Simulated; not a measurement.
# C₆H₁₅In: a spread of methods and bases

Aim: run C₆H₁₅In under a spread of inputs, and see what each costs and gives.

The runs use an electronic-structure code, Gaussian basis; the settings change from run to run.

## 1. The relaxed structure

The geometry comes from an earlier relaxation with PBE0-D4 in a triple-zeta def2 set; it is a stationary point, not always the lowest conformer. In takes a core potential in def2 sets; no spin-orbit term is included.

22 atoms, charge 0, spin multiplicity 1.

Atoms are counted from 1 here; the program's logs count them from 0.

Bond lengths: C1–In2 2.166 Å, C1–H8 1.091 Å, C1–H9 1.093 Å, C1–H10 1.093 Å, In2–C3 2.166 Å, In2–C4 2.204 Å, C3–H11 1.093 Å, C3–H12 1.091 Å, C3–H13 1.093 Å, C4–C5 1.522 Å, C4–C6 1.525 Å, C4–C7 1.522 Å, C5–H14 1.095 Å, C5–H15 1.101 Å, C5–H16 1.094 Å, C6–H17 1.101 Å, C6–H18 1.095 Å, C6–H19 1.095 Å and more. Angles: In2–C1–H8 111.8°, In2–C1–H9 109.9°, In2–C1–H10 110.1°, H8–C1–H9 108.6°, H8–C1–H10 108.8°, H9–C1–H10 107.4°, C1–In2–C3 121.9°, C1–In2–C4 119.0°, C3–In2–C4 119.1°, In2–C3–H11 110.1°, In2–C3–H12 111.8°, In2–C3–H13 109.9°, H11–C3–H12 108.8°, H11–C3–H13 107.4°, H12–C3–H13 108.7°, In2–C4–C5 110.3°, In2–C4–C6 107.4°, In2–C4–C7 110.4° and more.

## 2. rPW86-PBE/x2c-TZVPPall

Options: atoms shaken by 0.03 Å, D3(BJ) with three-body dispersion, the search for lower states set to light.

Input file in.yaml:

```yaml
crystal:
  periodic: [false, false, false]
  atoms:
    - {symbol: C, position_ang: [0.033639, -2.454209, -1.581706]}
    - {symbol: In, position_ang: [0.345612, -0.393847, -1.029734]}
    - {symbol: C, position_ang: [1.384281, 0.970959, -2.353772]}
    - {symbol: C, position_ang: [-0.276882, 0.276617, 0.844856]}
    - {symbol: C, position_ang: [-0.240655, -0.747954, 1.909927]}
    - {symbol: C, position_ang: [-1.756969, 0.774715, 0.670839]}
    - {symbol: C, position_ang: [0.573445, 1.471809, 1.366970]}
    - {symbol: H, position_ang: [0.497330, -2.713226, -2.563214]}
    - {symbol: H, position_ang: [-1.014820, -2.642866, -1.576566]}
    - {symbol: H, position_ang: [0.496001, -3.116454, -0.875873]}
    - {symbol: H, position_ang: [2.293060, 1.397747, -1.923161]}
    - {symbol: H, position_ang: [1.724180, 0.456218, -3.306638]}
    - {symbol: H, position_ang: [0.677221, 1.793620, -2.629750]}
    - {symbol: H, position_ang: [0.765218, -1.164184, 2.137089]}
    - {symbol: H, position_ang: [-0.637729, -0.515218, 2.860794]}
    - {symbol: H, position_ang: [-0.876845, -1.704931, 1.575372]}
    - {symbol: H, position_ang: [-2.179321, 1.188768, 1.592213]}
    - {symbol: H, position_ang: [-2.343571, 0.029928, 0.344402]}
    - {symbol: H, position_ang: [-1.830265, 1.582552, 0.024120]}
    - {symbol: H, position_ang: [0.156435, 1.906626, 2.357106]}
    - {symbol: H, position_ang: [0.554114, 2.328961, 0.647531]}
    - {symbol: H, position_ang: [1.621120, 1.166134, 1.539361]}
basis:
  gaussian: {orbitals: x2c-TZVPPall}
hamiltonian: {xc: {name: rPW86-PBE}, dispersion: d3bjatm}
scf: {lower_state_search: light}
output: {forces: true}
```

Command:

```sh
$ dft run in.yaml --threads 2 --pin off --events-out ev --progress --plain --max-ram 20480MiB --backend cuda --devices 0, --max-vram 18GiB
```

The log of the run (excerpt; [...] marks lines left out):

```text
Functional definition: rPW86-PBE
  name "rPW86-PBE"
  cite "Murray, Lee & Langreth, J. Chem. Theory Comput. 5, 2754 (2009) doi:10.1021/ct900365q"
  cite "Perdew, Burke & Ernzerhof, Phys. Rev. Lett. 77, 3865 (1996) doi:10.1103/PhysRevLett.77.3865"
  parent pbe
[...]
2518 factors; their error is unknown
[...]
mean field -166557.70621811 eV, -6120.8828066475 hartree, gradient 5.2e-5 eV, S^2 0.000000; 0 other end points of the search recorded, 0 dependent functions left out
[...]
reference -166557.70637248 eV, -6120.8828123206 hartree; 50, 50 occupied and 406, 406 virtual orbitals, 2518 factors
Total energy: -166558.24231307 eV, -6120.9025077739 hartree
Relativity: scalar
Atom 0 at     0.033639    -2.454209    -1.581706 Å, force     1.021698    -0.131993    -1.156401 eV/Å
Atom 1 at     0.345612    -0.393847    -1.029734 Å, force     0.892994    -0.431182    -1.168929 eV/Å
Atom 2 at     1.384281     0.970959    -2.353772 Å, force     0.126736     0.084555    -1.610814 eV/Å
Atom 3 at    -0.276882     0.276617     0.844856 Å, force    -0.958274     2.570472     1.917353 eV/Å
Atom 4 at    -0.240655    -0.747954     1.909927 Å, force    -0.338008    -4.358169    -1.044301 eV/Å
Atom 5 at    -1.756969     0.774715     0.670839 Å, force     2.658404     1.232754     2.221224 eV/Å
Atom 6 at     0.573445     1.471809     1.366970 Å, force    -0.461847     0.981653     0.241954 eV/Å
Atom 7 at     0.497330    -2.713226    -2.563214 Å, force    -0.539345     0.288312     0.431621 eV/Å
Atom 8 at    -1.014820    -2.642866    -1.576566 Å, force    -0.961930    -0.346569    -0.186759 eV/Å
Atom 9 at     0.496001    -3.116454    -0.875873 Å, force     0.243964    -0.375249     0.720769 eV/Å
Atom 10 at     2.293060     1.397747    -1.923161 Å, force    -0.105988     0.161476     0.241856 eV/Å
Atom 11 at     1.724180     0.456218    -3.306638 Å, force    -0.528475     0.489533     0.885312 eV/Å
Atom 12 at     0.677221     1.793620    -2.629750 Å, force     0.593996    -0.408719     0.124671 eV/Å
Atom 13 at     0.765218    -1.164184     2.137089 Å, force    -0.199290     0.234649    -0.319165 eV/Å
Atom 14 at    -0.637729    -0.515218     2.860794 Å, force    -0.740456     0.939843     1.225814 eV/Å
Atom 15 at    -0.876845    -1.704931     1.575372 Å, force     1.144277     1.574248     0.636848 eV/Å
Atom 16 at    -2.179321     1.188768     1.592213 Å, force     0.070452    -0.266988     0.502035 eV/Å
Atom 17 at    -2.343571     0.029928     0.344402 Å, force    -2.406536    -2.841664    -1.167222 eV/Å
Atom 18 at    -1.830265     1.582552     0.024120 Å, force     0.025691     1.611218    -1.712581 eV/Å
Atom 19 at     0.156435     1.906626     2.357106 Å, force     0.500522    -0.737435    -1.158560 eV/Å
Atom 20 at     0.554114     2.328961     0.647531 Å, force     0.196605    -0.490619     0.379135 eV/Å
Atom 21 at     1.621120     1.166134     1.539361 Å, force    -0.235191     0.219876    -0.003861 eV/Å
Dipole moment:    -0.057865     0.011842     0.009150 e Å
```

Run time: 6.5 s. Hardware: 1 × H100 (card shared with other runs) with 2 threads, shared host; peak host memory 1.1 GiB.

Largest force 4.494 eV/Å, dipole 0.29 D.

## 3. B3LYP5/def2-SVPD

Input file in.yaml:

```yaml
crystal:
  periodic: [false, false, false]
  atoms:
    - {symbol: C, position_ang: [0.058023, -2.467922, -1.609050]}
    - {symbol: In, position_ang: [0.411635, -0.401456, -1.063053]}
    - {symbol: C, position_ang: [1.396476, 0.984820, -2.405211]}
    - {symbol: C, position_ang: [-0.298100, 0.321589, 0.894065]}
    - {symbol: C, position_ang: [-0.274472, -0.806569, 1.915254]}
    - {symbol: C, position_ang: [-1.732346, 0.805306, 0.708762]}
    - {symbol: C, position_ang: [0.565525, 1.476989, 1.378873]}
    - {symbol: H, position_ang: [0.463380, -2.701760, -2.594070]}
    - {symbol: H, position_ang: [-1.015378, -2.673582, -1.615045]}
    - {symbol: H, position_ang: [0.514437, -3.133966, -0.872922]}
    - {symbol: H, position_ang: [2.277111, 1.414050, -1.921412]}
    - {symbol: H, position_ang: [1.705206, 0.500744, -3.332368]}
    - {symbol: H, position_ang: [0.722638, 1.809986, -2.649234]}
    - {symbol: H, position_ang: [0.738945, -1.176447, 2.100230]}
    - {symbol: H, position_ang: [-0.670642, -0.458983, 2.882052]}
    - {symbol: H, position_ang: [-0.884944, -1.658844, 1.602600]}
    - {symbol: H, position_ang: [-2.136139, 1.177489, 1.663337]}
    - {symbol: H, position_ang: [-2.401109, 0.006355, 0.372012]}
    - {symbol: H, position_ang: [-1.804612, 1.629638, -0.008370]}
    - {symbol: H, position_ang: [0.185157, 1.866873, 2.335834]}
    - {symbol: H, position_ang: [0.575167, 2.310484, 0.670367]}
    - {symbol: H, position_ang: [1.604042, 1.175206, 1.547338]}
basis:
  gaussian: {orbitals: def2-SVPD}
hamiltonian: {xc: {name: B3LYP5}}
output: {forces: true}
```

Command:

```sh
$ dft run in.yaml --threads 2 --pin off --events-out ev --progress --plain --max-ram 20480MiB --backend cpu
```

The log of the run (excerpt; [...] marks lines left out):

```text
Functional definition: B3LYP5
  name "B3LYP5"
  cite "Stephens, Devlin, Chabalowski & Frisch, J. Phys. Chem. 98, 11623 (1994) doi:10.1021/j100096a001"
  cite "Becke, Phys. Rev. A 38, 3098 (1988) doi:10.1103/PhysRevA.38.3098"
  cite "Lee, Yang & Parr, Phys. Rev. B 37, 785 (1988) doi:10.1103/PhysRevB.37.785"
  cite "Vosko, Wilk & Nusair, Can. J. Phys. 58, 1200 (1980) doi:10.1139/p80-159"
[...]
2363 factors; their error is unknown
[...]
mean field -11630.80734695 eV, -427.4242863559 hartree, gradient 2.1e-5 eV, S^2 0.000000; 0 other end points of the search recorded, 0 dependent functions left out
[...]
reference -11630.80774864 eV, -427.4243011178 hartree; 36, 36 occupied and 236, 236 virtual orbitals, 2363 factors
Total energy: -11630.80774864 eV, -427.4243011178 hartree
Atom 0 at     0.058023    -2.467922    -1.609050 Å, force     0.004560    -0.056845    -0.059659 eV/Å
[...]
Atom 12 at     0.722638     1.809986    -2.649234 Å, force    -0.158850     0.221351    -0.067377 eV/Å
Atom 13 at     0.738945    -1.176447     2.100230 Å, force     0.207696    -0.089531     0.052180 eV/Å
Atom 14 at    -0.670642    -0.458983     2.882052 Å, force    -0.081852     0.051998     0.204771 eV/Å
Atom 15 at    -0.884944    -1.658844     1.602600 Å, force    -0.124149    -0.183748    -0.039862 eV/Å
Atom 16 at    -2.136139     1.177489     1.663337 Å, force    -0.102751     0.083287     0.194486 eV/Å
Atom 17 at    -2.401109     0.006355     0.372012 Å, force    -0.156399    -0.152293    -0.067296 eV/Å
Atom 18 at    -1.804612     1.629638    -0.008370 Å, force    -0.036242     0.173827    -0.144104 eV/Å
Atom 19 at     0.185157     1.866873     2.335834 Å, force    -0.065486     0.095991     0.193964 eV/Å
Atom 20 at     0.575167     2.310484     0.670367 Å, force     0.011511     0.185818    -0.127017 eV/Å
Atom 21 at     1.604042     1.175206     1.547338 Å, force     0.223027    -0.046995     0.042299 eV/Å
Dipole moment:     0.008167    -0.006844    -0.018199 e Å
```

Run time: 17 s. Hardware: 2 threads, shared host; peak memory 1.2 GiB.

Largest force 0.281 eV/Å, dipole 0.10 D.

## 4. rPW86-PBE/STO-3G

Options: charge +1, multiplicity 2, restricted open-shell orbitals, D4 dispersion, high accuracy.

in.yaml: that of step 3 with these lines changed.

```diff
@@ -26,4 +26,6 @@
 basis:
-  gaussian: {orbitals: def2-SVPD}
-hamiltonian: {xc: {name: B3LYP5}}
-output: {forces: true}
+  gaussian: {orbitals: STO-3G}
+total_charge: 1
+magnetization: {spin_polarized: false, initial_magnetization: 1}
+hamiltonian: {xc: {name: rPW86-PBE}, dispersion: d4}
+accuracy: high
```

Same command.

The log of the run:

```text
Functional definition: rPW86-PBE
  name "rPW86-PBE"
  cite "Murray, Lee & Langreth, J. Chem. Theory Comput. 5, 2754 (2009) doi:10.1021/ct900365q"
  cite "Perdew, Burke & Ernzerhof, Phys. Rev. Lett. 77, 3865 (1996) doi:10.1103/PhysRevLett.77.3865"
  parent pbe
  exchange = rpw86_x
  correlation = pbe_c
1621 factors; integrals over basis functions are off by at most 6.2e-9 eV
mean field evaluation 1: about -161104.1984 eV, gradient 6.5e1 eV
mean field evaluation 2: about -161103.9813 eV, gradient 6.5e1 eV
mean field evaluation 4: about -161114.6991 eV, gradient 4.3e1 eV
mean field evaluation 8: about -161121.9657 eV, gradient 9.3e0 eV
mean field evaluation 16: about -161122.6005 eV, gradient 2.3e0 eV
mean field evaluation 32: about -161121.7587 eV, gradient 2.6e0 eV
mean field evaluation 64: about -161113.1880 eV, gradient 1.1e1 eV
mean field -161122.64584657 eV, -5921.1480220096 hartree, gradient 2.7e-8 eV, S^2 0.750000; 5 other end points of the search recorded, 0 dependent functions left out
reference -161122.64586051 eV, -5921.1480225218 hartree; 50, 49 occupied and 22, 23 virtual orbitals, 1621 factors
Total energy: -161123.16643257 eV, -5921.1671531924 hartree
```

Wall time 33 s (2 threads, shared host); peak memory 0.96 GiB.

## 5. revPBE/def2-TZVPD

Set apart from the defaults: charge +1, multiplicity 2, D3(BJ) dispersion, relativity set to scalar.

in.yaml: that of step 4 with these lines changed.

```diff
@@ -26,6 +26,6 @@
 basis:
-  gaussian: {orbitals: STO-3G}
+  gaussian: {orbitals: def2-TZVPD}
 total_charge: 1
-magnetization: {spin_polarized: false, initial_magnetization: 1}
-hamiltonian: {xc: {name: rPW86-PBE}, dispersion: d4}
-accuracy: high
+magnetization: {spin_polarized: true, initial_magnetization: 1}
+hamiltonian: {xc: {name: revPBE}, dispersion: d3bj, pseudopotentials: {relativity: scalar}}
+output: {forces: true}
```

Command:

```sh
$ dft run in.yaml --threads 2 --pin off --events-out ev --progress --plain --max-ram 20480MiB --backend cuda --devices 0, --max-vram 18GiB
```

The log of the run (excerpt; [...] marks lines left out):

```text
Functional definition: revPBE
  name "revPBE"
  cite "Zhang & Yang, Phys. Rev. Lett. 80, 890 (1998) doi:10.1103/PhysRevLett.80.890"
  cite "Perdew, Burke & Ernzerhof, Phys. Rev. Lett. 77, 3865 (1996) doi:10.1103/PhysRevLett.77.3865"
[...]
2240 factors; their error is unknown
[...]
mean field -11636.91569262 eV, -427.6487639189 hartree, gradient 5.1e-5 eV, S^2 0.752599; 3 other end points of the search recorded, 0 dependent functions left out
[...]
reference -11636.91577710 eV, -427.6487670236 hartree; 36, 35 occupied and 377, 378 virtual orbitals, 2240 factors
Total energy: -11638.16633447 eV, -427.6947241595 hartree
Relativity: scalar
Atom 0 at     0.058023    -2.467922    -1.609050 Å, force    -0.406693    -0.463754     0.605087 eV/Å
Atom 1 at     0.411635    -0.401456    -1.063053 Å, force     0.677634    -0.716545    -1.977432 eV/Å
[...]
Atom 12 at     0.722638     1.809986    -2.649234 Å, force    -0.184198     0.144610     0.001636 eV/Å
Atom 13 at     0.738945    -1.176447     2.100230 Å, force     0.187498    -0.049065     0.122832 eV/Å
Atom 14 at    -0.670642    -0.458983     2.882052 Å, force    -0.059357     0.251569    -0.031157 eV/Å
Atom 15 at    -0.884944    -1.658844     1.602600 Å, force    -0.173146    -0.150044     0.020476 eV/Å
Atom 16 at    -2.136139     1.177489     1.663337 Å, force     0.200942    -0.033319     0.171786 eV/Å
Atom 17 at    -2.401109     0.006355     0.372012 Å, force    -0.181486    -0.138426     0.008926 eV/Å
Atom 18 at    -1.804612     1.629638    -0.008370 Å, force    -0.053440     0.209698    -0.073026 eV/Å
Atom 19 at     0.185157     1.866873     2.335834 Å, force    -0.206015    -0.146179     0.062425 eV/Å
Atom 20 at     0.575167     2.310484     0.670367 Å, force    -0.038230     0.217236    -0.066004 eV/Å
Atom 21 at     1.604042     1.175206     1.547338 Å, force     0.192938    -0.034274     0.119592 eV/Å
Dipole moment:    -0.144331     0.141551     0.374796 e Å
```

Run time: 7 s. Hardware: 1 × H100 (card shared with other runs) with 2 threads, shared host; peak host memory 1 GiB.

Largest force 4.336 eV/Å, ⟨S²⟩ 0.753.

## 6. PBE0-DH/def2-TZVPD

in.yaml: that of step 5 with these lines changed.

```diff
@@ -27,5 +27,3 @@
   gaussian: {orbitals: def2-TZVPD}
-total_charge: 1
-magnetization: {spin_polarized: true, initial_magnetization: 1}
-hamiltonian: {xc: {name: revPBE}, dispersion: d3bj, pseudopotentials: {relativity: scalar}}
+hamiltonian: {xc: {name: PBE0-DH}}
 output: {forces: true}
```

Launched as before.

The log of the run (excerpt; [...] marks lines left out):

```text
Functional definition: PBE0-DH
  name "PBE0-DH"
  cite "Brémond & Adamo, J. Chem. Phys. 135, 024106 (2011) doi:10.1063/1.3604569"
  cite "Perdew, Burke & Ernzerhof, Phys. Rev. Lett. 77, 3865 (1996) doi:10.1103/PhysRevLett.77.3865"
[...]
3049 factors; integrals over basis functions are off by at most 1.1e-3 eV
[...]
mean field -11627.62322804 eV, -427.3072721443 hartree, gradient 9.4e-6 eV, S^2 0.000000; 0 other end points of the search recorded, 0 dependent functions left out
10 core orbitals not correlated: weight in the atoms' cores, before any rotation towards them, 1.000 or more for the frozen orbitals, at most 0.000 for the correlated occupied ones
reference -11627.62326361 eV, -427.3072734516 hartree; 26, 26 occupied and 377, 377 virtual orbitals, 3049 factors
second order -44.80487404 eV of doubles, -0.00000000 eV of singles
[...]
Atom 12 at     0.722638     1.809986    -2.649234 Å, force     0.064702    -0.076447     0.017728 eV/Å
Atom 13 at     0.738945    -1.176447     2.100230 Å, force    -0.093839     0.038563    -0.021129 eV/Å
Atom 14 at    -0.670642    -0.458983     2.882052 Å, force     0.037845    -0.027528    -0.097651 eV/Å
Atom 15 at    -0.884944    -1.658844     1.602600 Å, force     0.056668     0.083438     0.024677 eV/Å
Atom 16 at    -2.136139     1.177489     1.663337 Å, force     0.044547    -0.037579    -0.090760 eV/Å
Atom 17 at    -2.401109     0.006355     0.372012 Å, force     0.066755     0.071916     0.030825 eV/Å
Atom 18 at    -1.804612     1.629638    -0.008370 Å, force     0.011643    -0.078026     0.065927 eV/Å
Atom 19 at     0.185157     1.866873     2.335834 Å, force     0.032098    -0.043211    -0.094105 eV/Å
Atom 20 at     0.575167     2.310484     0.670367 Å, force    -0.004261    -0.082074     0.063540 eV/Å
Atom 21 at     1.604042     1.175206     1.547338 Å, force    -0.099525     0.023368    -0.017419 eV/Å
Dipole moment:     0.009272    -0.008217    -0.022107 e Å
```

Run time: 7 s. Hardware: 1 × H100 (card shared with other runs) with 2 threads, shared host; peak host memory 3.2 GiB.

Largest force 0.108 eV/Å, dipole 0.12 D.

## 7. RPA/ANO-RCC-VTZP

Options: high accuracy.

in.yaml: that of step 6 with these lines changed.

```diff
@@ -26,4 +26,5 @@
 basis:
-  gaussian: {orbitals: def2-TZVPD}
-hamiltonian: {xc: {name: PBE0-DH}}
-output: {forces: true}
+  gaussian: {orbitals: ANO-RCC-VTZP}
+hamiltonian: {xc: {name: r2SCAN}}
+correlation: {method: rpa}
+accuracy: high
```

The command is unchanged.

The log of the run (excerpt; [...] marks lines left out):

```text
Functional definition: r2SCAN
  name "r2SCAN"
  cite "Furness, Kaplan, Ning, Perdew & Sun, J. Phys. Chem. Lett. 11, 8208 (2020) doi:10.1021/acs.jpclett.0c02405"
  cite "Furness, Kaplan, Ning, Perdew & Sun, J. Phys. Chem. Lett. 11, 9248 (2020) doi:10.1021/acs.jpclett.0c03077"
  parent r2scan
[...]
8813 factors; integrals over basis functions are off by at most 5.2e-9 eV
[...]
mean field -166495.91040335 eV, -6118.6118523416 hartree, gradient 6.7e-8 eV, S^2 0.000000; 0 other end points of the search recorded, 0 dependent functions left out
24 core orbitals not correlated: weight in the atoms' cores, before any rotation towards them, 1.000 or more for the frozen orbitals, at most 0.000 for the correlated occupied ones
reference -166376.91824707 eV, -6114.2389712541 hartree; 26, 26 occupied and 408, 408 virtual orbitals, 8813 factors
Total energy: -166442.07997004 eV, -6116.6336204052 hartree
Relativity: scalar
```

It took 2.3 min on 1 × H100 (card shared with other runs) with 2 threads, shared host; peak host memory 9.2 GiB.

## 8. r2SCANh/def2-TZVPP

Options: density fitting with def2-universal-jkfit, finite nuclei, D3(BJ) dispersion, relativity set to none, high accuracy.

in.yaml: that of step 7 with these lines changed.

```diff
@@ -26,5 +26,5 @@
 basis:
-  gaussian: {orbitals: ANO-RCC-VTZP}
-hamiltonian: {xc: {name: r2SCAN}}
-correlation: {method: rpa}
+  gaussian: {orbitals: def2-TZVPP, fitting: {mean_field: def2-universal-jkfit}, nuclear_model: gaussian}
+hamiltonian: {xc: {name: r2SCANh}, dispersion: d3bj, pseudopotentials: {relativity: none}}
 accuracy: high
+output: {forces: true}
```

Same command.

The log of the run (excerpt; [...] marks lines left out):

```text
Warning: the engine holds no damping parameters fitted to this dispersion correction and functional, so the run takes those fitted to r2scanh beside the three-body term, which d3bj leaves out (hamiltonian.dispersion, under Limitations)
Functional definition: r2SCANh
  name "r2SCANh"
  cite "Bursch, Neugebauer, Ehlert & Grimme, J. Chem. Phys. 156, 134105 (2022) doi:10.1063/5.0086040"
  cite "Furness, Kaplan, Ning, Perdew & Sun, J. Phys. Chem. Lett. 11, 8208 (2020) doi:10.1021/acs.jpclett.0c02405"
  cite "Furness, Kaplan, Ning, Perdew & Sun, J. Phys. Chem. Lett. 11, 9248 (2020) doi:10.1021/acs.jpclett.0c03077"
  parent r2scan
[...]
938 factors; integrals over basis functions are off by at most 9.5e-1 eV
[...]
mean field -11640.22385855 eV, -427.7703367747 hartree, gradient 3.9e-8 eV, S^2 0.000000; 0 other end points of the search recorded, 0 dependent functions left out
[...]
reference -11640.22385986 eV, -427.7703368228 hartree; 36, 36 occupied and 410, 410 virtual orbitals, 938 factors
[...]
Atom 11 at     1.705206     0.500744    -3.332368 Å, force    -0.024036     0.042856     0.073630 eV/Å
Atom 12 at     0.722638     1.809986    -2.649234 Å, force     0.054428    -0.062507     0.019563 eV/Å
Atom 13 at     0.738945    -1.176447     2.100230 Å, force    -0.067634     0.026751    -0.013847 eV/Å
Atom 14 at    -0.670642    -0.458983     2.882052 Å, force     0.021922    -0.016155    -0.056238 eV/Å
Atom 15 at    -0.884944    -1.658844     1.602600 Å, force     0.038716     0.059058     0.018404 eV/Å
Atom 16 at    -2.136139     1.177489     1.663337 Å, force     0.026577    -0.021698    -0.051420 eV/Å
Atom 17 at    -2.401109     0.006355     0.372012 Å, force     0.045947     0.050745     0.022784 eV/Å
Atom 18 at    -1.804612     1.629638    -0.008370 Å, force     0.007371    -0.053954     0.047257 eV/Å
Atom 19 at     0.185157     1.866873     2.335834 Å, force     0.018876    -0.024725    -0.054386 eV/Å
Atom 20 at     0.575167     2.310484     0.670367 Å, force    -0.004004    -0.056939     0.045523 eV/Å
Atom 21 at     1.604042     1.175206     1.547338 Å, force    -0.070983     0.017968    -0.011719 eV/Å
Dipole moment:     0.008530    -0.008448    -0.024069 e Å
```

It took 8 s on 1 × H100 (card shared with other runs) with 2 threads, shared host; peak host memory 1 GiB.

Largest force 0.123 eV/Å, dipole 0.13 D.

[end of part 1 of 2]

Hardware for the timed runs behind this: 2 threads (processor not recorded), plus one NVIDIA H100 GPU for 5 of the runs. Some GPUs were shared with other jobs. The program was a development build.
